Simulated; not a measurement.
# Cu: response to strain

Aim: deform Cu (equal xx and yy strain of -1 %) and compute stress, forces and field gradients with LAPW, PAW and all-electron datasets made for the crystal.

Method: DFT PBE, scalar-relativistic.

### Step 1. The starting structure

The structure is cubic, space group Fm-3m (No. 225). Conventional cell: a = 3.615 Å, b = 3.615 Å, c = 3.615 Å, α = 90.00°, β = 90.00°, γ = 90.00°. Around Cu (site symmetry m-3m) lie 12 Cu at 2.56 Å.

Coordinates:

```
CELL_PARAMETERS angstrom
0.00000 1.80750 1.80750
1.80750 0.00000 1.80750
1.80750 1.80750 0.00000
ATOMIC_POSITIONS crystal
Cu 0.00000 0.00000 0.00000
```

### Step 2. The deformed structure

Space group Fm-3m before, I4/mmm after.

### Step 3. Full-potential LAPW

Input file input.yaml:

```yaml
crystal:
  lattice:
    - [0.0, 1.789425, 1.8075]
    - [1.789425, 0.0, 1.8075]
    - [1.789425, 1.789425, 0.0]
  atoms:
    - { symbol: Cu, position: [0.0, 0.0, 0.0] }
kpoints:
  mp_grid: { grid: [19, 19, 19] }
  band_path:
    path:
      - [0.0, 0.0, 0.0]
      - [0.0, 0.5, 0.5]
      - [0.25, 0.75, 0.5]
      - [0.0, 0.5, 0.0]
      - [0.0, 0.0, 0.0]
      - [0.5, 0.5, 0.0]
      - [0.3725125, 0.6274875, 0.0]
      - [-0.3725125, 0.3725125, 0.0]
      - [0.0, 0.0, 0.0]
    npoints: 5
scf:
  occupations: { method: fermi_dirac, width: 0.08 }
hamiltonian:
  xc: pbe
  pseudopotentials: { kind: all_electron, lapw: { basis_error: 0.00025 } }
output:
  forces: true
  stress: true
  eigenvalues: true
```

Started as:

```sh
> dft run input.yaml --threads 1 --pin off --max-ram 3072MiB --backend cpu --events-out ev --progress --plain --runs-dir out
```

The program printed, shortened:

```text
LAPW: plane waves up to 9.565 Å⁻¹, error target 2.5e-4 eV per atom; small_component_spin mean_spin; Cu in spheres of 1.265 Å, 19 of its electrons in bands, Dirac shells []
[...]
Pseudopotentials: kind: all_electron
Pseudopotential: Cu, LAPW, valence charge 19, Koelling and Harmon's equation, gaussian nucleus
Functional definition: PBE
[...]
Crystal: 1 atoms, lattice volume = 11.575 Å³
Basis set: ecut = 348.5492723663058 eV, 169 PW (Γ), exchange–correlation at level 2
Bands: 14, of which v1, the nominal top of the filled ones, is band 10 counted from 1 (9 counted from 0)
Symmetry: 16 space group operations
Space group: I4/mmm (ITA 139), of the structure as read, at distance tolerance 2.3e-5 Å
k-points: 550 of 6859
[...]
SCF iter   1: F=—  HF=-45035.179134 eV  |F-HF|=—  |Δ(HF+E_count)|=         —  Δρ=4.72e-2  dr2=1.20e-1  ethr=6.27e-4  ⟨swp⟩=2.7  Hψ=55026  notcnv=0
[...]
SCF iter   7: F=-45034.289002 eV  HF=-45034.289002 eV  |F-HF|=2.01e-8  |Δ(HF+E_count)|=   2.54e-8  Δρ=3.23e-6  dr2=7.94e-10  ethr=1.38e-10  ⟨swp⟩=3.0  Hψ=22974  notcnv=0
[...]
NSCF: frozen V_eff on 41 k-points
SCF converged after 7 iterations
Free energy (F): -45034.289002 eV
[...]
E sigma→0 (E₀):  -45034.285457 eV
Entropy (-TS):   -0.007089 eV (-7.089 meV/atom)
Fermi energy:    17.094000 eV
[...]
--- Forces (eV/Å), atoms counted from 1 ---
  atom   1  Cu    -0.00000000    -0.00000000    -0.00000000
[...]
--- Stress (GPa, compression-positive) ---
        5.036424      -0.000000       0.000000
       -0.000000       5.036424       0.000000
        0.000000       0.000000       4.496371
  P = ⅓ Tr σ = 4.8564 GPa (48.564 kbar)
--- Band table (eV; the first three rows and the last of 550) ---
  k-point 0: bands = ["-95.5878", "-52.8967", "-52.8965", "-52.8965", "7.4798", "13.9410", "13.9921", "13.9921", "14.8080", "14.8590", "39.8064", "42.5477", "42.5909", "42.5909"]
[...]
```

Wall time 37 s (1 thread of Intel Xeon Platinum 8488C (Sapphire Rapids), shared host); peak memory 0.73 GiB.

Result: pressure 4.86 GPa; no gap.

### Step 4. PAW with frozen cores

Input file input.yaml:

```yaml
crystal:
  lattice:
    - [0.0, 1.789425, 1.8075]
    - [1.789425, 0.0, 1.8075]
    - [1.789425, 1.789425, 0.0]
  atoms:
    - { symbol: Cu, position: [0.0, 0.0, 0.0] }
kpoints:
  mp_grid: { grid: [19, 19, 19] }
scf:
  occupations: { method: fermi_dirac, width: 0.08 }
hamiltonian:
  xc: pbe
  pseudopotentials: { kind: paw }
output:
  forces: true
  stress: true
  eigenvalues: true
  efg: { contact_densities: true }
```

Started as:

```sh
> dft run input.yaml --threads 1 --pin off --max-ram 3072MiB --backend cpu --events-out ev --progress --plain --runs-dir out
```

The program printed, shortened:

```text
[...]
Pseudopotentials: kind: paw
Pseudopotential: Cu, paw, valence charge 19, recommended cutoff 420 eV (normal)
[... 1 set-up line as earlier in the session ...]
[...]
Crystal: 1 atoms, lattice volume = 11.575 Å³
Basis set: ecut = 420 eV, 247 PW (Γ), exchange–correlation on 36×36×36 points (8 copies of the dense FFT grid, shifted against one another)
Bands: 14, of which v1, the nominal top of the filled ones, is band 10 counted from 1 (9 counted from 0)
[... 2 set-up lines as earlier in the session ...]
k-points: 550 of 6859
[...]
SCF iter   1: F=—  HF=-6625.170602 eV  |F-HF|=—  |Δ(HF+E_count)|=         —  Δρ=7.26e-4  dr2=1.22e-5  ethr=1.77e-3  ⟨swp⟩=5.5  Hψ=38662  notcnv=0
[...]
SCF iter   6: F=-6625.170739 eV  HF=-6625.170739 eV  |F-HF|=4.55e-12  |Δ(HF+E_count)|=  9.00e-11  Δρ=3.42e-7  dr2=4.13e-12  ethr=1.82e-12  ⟨swp⟩=1.5  Hψ=24211  notcnv=0
[...]
SCF converged after 6 iterations
Free energy (F): -6625.170739 eV
[...]
E sigma→0 (E₀):  -6625.167197 eV
Entropy (-TS):   -0.007084 eV (-7.084 meV/atom)
Fermi energy:    17.257872 eV
[...]
--- Forces (eV/Å), atoms counted from 1 ---
  atom   1  Cu    -0.00000000     0.00000000    -0.00000000
[...]
--- Stress (GPa, compression-positive) ---
        5.064171      -0.000000       0.000000
       -0.000000       5.064171       0.000000
        0.000000       0.000000       4.526021
  P = ⅓ Tr σ = 4.8848 GPa (48.848 kbar)
--- PAW observables at the nuclei: V_zz in 10²¹ V/m², potentials from the cell's mean, atoms counted from 1 ---
  atom   1  Cu V_zz =    -0.013201   η = 0.0000   by run symmetry: allowed
            electrostatic potential = -3762.223717 V   contact ρ = 147562.720760 e/Å³
--- Band table (eV; the first three rows and the last of 550) ---
  k-point 0: bands = ["-95.4268", "-52.7334", "-52.7332", "-52.7332", "7.6393", "14.1022", "14.1533", "14.1533", "14.9698", "15.0207", "39.9768", "42.6040", "42.6425", "42.6425"]
[...]
```

It took 5.4 s on 1 thread of Intel Xeon Platinum 8488C (Sapphire Rapids), shared host; peak memory 0.44 GiB.

This run gives: pressure 4.88 GPa; no gap.

### Step 5. All-electron PAW on datasets made for the crystal

input.yaml, as its differences from that of step 4:

```diff
@@ -13,3 +13,3 @@
   xc: pbe
-  pseudopotentials: { kind: paw }
+  pseudopotentials: { kind: all_electron, datasets: crystal }
 output:
```

Started as:

```sh
> dft run input.yaml --threads 1 --pin off --max-ram 3072MiB --backend cpu --events-out ev --progress --plain --runs-dir out
```

The program printed, shortened:

```text
[...]
[... 1 set-up line as earlier in the session ...]
Pseudopotential: Cu, paw, valence charge 19, recommended cutoff 300 eV (normal), Koelling and Harmon's equation, gaussian nucleus
[... 1 set-up line as earlier in the session ...]
[...]
Crystal: 1 atoms, lattice volume = 11.575 Å³
Basis set: ecut = 300 eV, 137 PW (Γ), exchange–correlation on 30×30×30 points (8 copies of the dense FFT grid, shifted against one another)
Bands: 10, of which v1, the nominal top of the filled ones, is band 6 counted from 1 (5 counted from 0)
[... 2 set-up lines as earlier in the session ...]
k-points: 550 of 6859
[...]
SCF iter   1: F=—  HF=-45035.139757 eV  |F-HF|=—  |Δ(HF+E_count)|=         —  Δρ=1.90e-1  dr2=3.26e0  ethr=2.94e-2  ⟨swp⟩=2.0  Hψ=31851  notcnv=0
[...]
Fermi energy:    17.094070 eV
[...]
  The terms above E_closure are by the made datasets' own strengths, without shells solved beside the bands.
--- Forces (eV/Å), atoms counted from 1 ---
  atom   1  Cu     0.00000000     0.00000000    -0.00000000
[...]
--- Stress (GPa, compression-positive) ---
        5.038520      -0.000000       0.000000
       -0.000000       5.038520       0.000000
        0.000000       0.000000       4.497811
  P = ⅓ Tr σ = 4.8583 GPa (48.583 kbar)
  It holds what live shells' own plane waves past their cutoff add
--- PAW observables at the nuclei: V_zz in 10²¹ V/m², potentials from the cell's mean, atoms counted from 1 ---
  atom   1  Cu V_zz =    -0.009002   η = 0.0000   by run symmetry: allowed
            electrostatic potential = -3762.101618 V   contact ρ = 147634.464761 e/Å³
--- Band table (eV; the first three rows and the last of 550) ---
  k-point 0: bands = ["7.4798", "13.9411", "13.9922", "13.9922", "14.8081", "14.8590", "39.8064", "42.5476"]
[...]
```

Wall time 18 s (1 thread of Intel Xeon Platinum 8488C (Sapphire Rapids), shared host); peak memory 0.6 GiB.

This run gives: pressure 4.86 GPa; no gap.

### Step 6. Stress and forces compared

Stress (GPa, compression positive):

```
          method    xx    yy    zz    yz    xz    xy
            LAPW  5.04  5.04  4.50  0.00  0.00  0.00
             PAW  5.06  5.06  4.53  0.00  0.00  0.00
crystal datasets  5.04  5.04  4.50  0.00  0.00  0.00
```

```
          method  pressure (GPa)  Vzz Cu (10²¹ V/m²)  SCF cycles, all passes
            LAPW            4.86                   –                       7
             PAW            4.88               -0.01                       6
crystal datasets            4.86               -0.01                       9
```

### Step 7. What came out

| quantity | value |
| --- | --- |
| pressure | LAPW 4.86, PAW 4.88, crystal datasets 4.86 GPa |
| largest shear or deviatoric stress (LAPW) | 0.36 GPa |

In words: The largest part of the stress beyond the pressure is 0.36 GPa in size, in the zz component. No run of the undeformed cell stands beside it, so the pressure holds what the given cell had before the change. PAW: stress within 0.03 GPa of LAPW. Crystal datasets: stress within 0.01 GPa of LAPW.
